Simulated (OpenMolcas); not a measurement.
# H2 (hydrogen) at HF/ANO-L-VDZP

What is the vertical electron affinity of H2 (hydrogen) at HF/ANO-L-VDZP? 

The results are computed with OpenMolcas 26.06.

**Experimental background.**

H₂ is two protons held by a single σ bond made of one electron pair, and its light nuclei make zero-point motion and isotopic mass matter in almost every measured energy. Coulomb explosion imaging of a supersonic jet gives an equilibrium distance of 1.34 a.u., from a Morse fit to the measured potential [9]. This is unusually short against the accepted value of about 1.4 a.u. and is a poor test of a calculated bond length.

The strength of the bond has been measured very precisely in D₂. Laser spectroscopy of a supersonic beam gives an adiabatic ionization energy of 124745.39374 ± 0.00003 cm⁻¹ between rovibrational ground levels, and a thermochemical cycle then gives D₀ = 36748.36228 ± 0.00003 cm⁻¹ for the centroid of the N = 0 level [5]. The static well depth of D₂ is greater than D₀ by the zero-point energy, roughly 0.19 eV. The static adiabatic ionization energy lies above the measured one by roughly 0.09 eV, because the ion is more weakly bound and has less zero-point energy.

Rotation of H₂ appears in the Raman spectrum of para-enriched gas at about 3 bar and room temperature, with lines at 355 (J = 0→2), 586 (1→3), 812 (2→4) and 1032 cm⁻¹ (3→5) [6]. High in the ground-state well, the v = 11 levels of H₂ with J = 1, 3, 4 and 5 lie at 32937.7554 ± 0.0016, 33186.4791 ± 0.0016, 33380.1025 ± 0.0033 and 33615.5371 ± 0.0018 cm⁻¹ above v = 0, J = 0; they were extracted from two-photon EF–X transitions using known EF level energies [7]. They test the anharmonic part of the potential, not a harmonic frequency.

Electronic excitation weakens the bond. In VUV absorption of D₂, the B state has its v = 0 and v = 1 levels (J = 0) at 90633.47 and 91575.79 cm⁻¹ above the ground level, each ± 0.03 cm⁻¹ [4], a much smaller vibrational spacing than in the ground state. The C ¹Πᵤ⁻ level with v = 0, J = 1 lies at 99424.672 ± 0.006 cm⁻¹, an earlier laser value quoted in [4]. The Q(1) line of the D–X (0,0) band of D₂ is at 113162.66 ± 0.06 cm⁻¹ [8].

Electron energy loss shows broader envelopes. Fits averaged over beam energies of 14–25 keV put the main excitation peak at 12.67 ± 0.02 eV in H₂ and 12.80 ± 0.04 eV in D₂, for gas at about 30 K [2]. A fit with three excitation peaks at 18.6 keV, on gas with 96 % D₂, gives 11.793 ± 0.020, 12.730 ± 0.005 and 14.875 ± 0.011 eV [3]. The two D₂ values near 12.8 eV are not the same quantity: the first is the only excitation peak in its fit, the second is one of three.

The closed shell interacts only weakly with rare gases. At room temperature, the second virial coefficient of the deuteron shielding of dilute D₂, after subtraction of an estimated bulk susceptibility term, is −0.55 ± 0.20 in He, 0.27 ± 0.09 in Ne and −3.78 ± 0.62 ppm mL/mol in Ar [1]. The Ne value is a small difference of two large terms and is opposite in sign to the calculated −0.38 ppm mL/mol, so its sign is not secure.

Sources

[1] "Weak intermolecular interactions in gas-phase NMR" (2011, arXiv:1107.5261)
[2] "Electron scattering on hydrogen and deuterium molecules at 14-25 keV by the "Troitsk nu-mass" experiment" (2016, arXiv:1603.04243)
[3] "Precision measurement of the electron energy-loss function in tritium and deuterium gas for the KATRIN experiment" (2021, arXiv:2105.06930)
[4] "VUV Fourier-transform absorption study of the Lyman and Werner bands in D2" (2012, arXiv:1204.3024)
[5] "Improved Ionization and Dissociation Energies of the Deuterium Molecule" (2022, arXiv:2202.00532)
[6] "Reconversion of Parahydrogen Gas in Surfactant-Coated Glass NMR Tubes" (2023, doi:10.3390/molecules28052329)
[7] "Precision measurements and test of molecular theory in highly excited vibrational states of H2 (v = 11)" (2016, doi:10.1007/s00340-016-6570-1)
[8] "VUV Spectroscopic Study of the D^1\Pi State of Molecular Deuterium" (2013, arXiv:1301.0415)
[9] "Determination of the He-He, Ne-Ne, Ar-Ar, and H$_{2}$ interaction potential by wave function imaging" (2018, arXiv:1802.02787)

The runs below aren't set against these values.

**1. The structure to begin with**

H2: 2 atoms, total charge 0, spin state singlet. SMILES: `[H][H]`. Geometry: relaxed at PBE0-D4/def2-TZVP.

Bond lengths: H1–H2 0.746 Å.

**2. A single-point energy at HF/ANO-L-VDZP**

Input file job.inp:

```
* H2 Hartree-Fock
&GATEWAY
COORD
2
bohr
H      0.60338955    -0.18746083     0.31274967
H     -0.60338955     0.18746083    -0.31274967
BASIS
ANO-L-VDZP
GROUP
NoSym
&SEWARD
&SCF
PRORBITALS
1 1
```

Started as:

```
$ export MOLCAS_MEM=1860
$ pymolcas job.inp > job.log
```

Log:

```text
--- Start Module: gateway ---
[...]
--- Stop Module: gateway /rc=_RC_ALL_IS_WELL_ ---
--- Start Module: seward ---
[...]
      Basis functions           10
--- Stop Module: seward /rc=_RC_ALL_IS_WELL_ ---
--- Start Module: scf ---
[...]
       Convergence after   7 Iterations
[...]
::    Total SCF energy                                 -1.1327853042
[...]
      Total spin, S                                     0.0000000000
[...]
      Total electronic charge=    2.000000
      Total            charge=   -0.000000
[...]
      Dipole Moment (debye):
      Origin of the operator (angstrom)=    0.0000    0.0000   -0.0000
                   X=  1.3403E-15               Y= -1.0402E-16               Z=  7.2724E-16           Total=  1.5284E-15
      Quadrupole Moment (debye*angstrom):
[...]
--- Stop Module: scf /rc=_RC_ALL_IS_WELL_ ---
[...]
```

It took 1.3 s on 1 thread of Arm Neoverse V2, shared host; peak memory 0.37 GiB.

**3. The doublet anion**

Input file job.input:

```
* H2 Hartree-Fock

&GATEWAY
  Coord
  2
  bohr
  H      0.60338955    -0.18746083     0.31274967
  H     -0.60338955     0.18746083    -0.31274967
  Basis
  ANO-L-VDZP
  Group
  NoSym

&SEWARD

&SCF
  UHF
  Charge
  -1
  Spin
  2
  PrOrbitals
  1 1
```

Started as:

```
$ export MOLCAS_MEM=1860
$ pymolcas job.input > job.log
```

Log:

```text
--- Start Module: gateway ---
[...]
--- Stop Module: gateway /rc=_RC_ALL_IS_WELL_ ---
--- Start Module: seward ---
[...]
      Basis functions           10
--- Stop Module: seward /rc=_RC_ALL_IS_WELL_ ---
--- Start Module: scf ---
[...]
       Convergence after  12 Iterations
[...]
::    Total SCF energy                                 -0.9685793821
[...]
      Total spin, S                                     0.5025723755
[...]
      Total electronic charge=    3.000000
      Total            charge=   -1.000000
[...]
      Dipole Moment (debye):
      Origin of the operator (angstrom)=    0.0000    0.0000   -0.0000
                   X=  1.4452E-13               Y= -4.5739E-14               Z=  7.7440E-14           Total=  1.7022E-13
      Center of Charge (angstrom)
[...]
--- Stop Module: scf /rc=_RC_ALL_IS_WELL_ ---
[...]
```

It took 1.6 s on 1 thread of Arm Neoverse V2, shared host; peak memory 0.37 GiB.

**4. Results**

Level: HF/ANO-L-VDZP.

| quantity | value |
| --- | --- |
| singlet H2: total energy | -1.13279 Eh |
| singlet H2: dipole moment | 0.00 D |
| singlet H2: HOMO energy | -16.16 eV |
| singlet H2: LUMO energy | 4.63 eV |
| singlet H2: HOMO–LUMO gap | 20.79 eV |
| doublet anion: total energy | -0.96858 Eh |
| doublet anion: HOMO energy (highest over α and β) | 4.28 eV |
| doublet anion: LUMO energy (lowest over α and β) | 11.75 eV |
| doublet anion: ⟨S²⟩ | 0.755 |
| vertical electron affinity (to the doublet anion) | -4.468 eV |

In words: The anion lies 4.47 eV (431 kJ/mol) above the neutral: the electron isn't bound at this level, and such a value depends on the basis. Without diffuse functions anions come out too high. Hartree–Fock misses the correlation that binds many anions. The HOMO (doublet anion) lies at positive energy, 4.28 eV: the electron is unbound at this level or held by a compact basis; values depend on the basis.
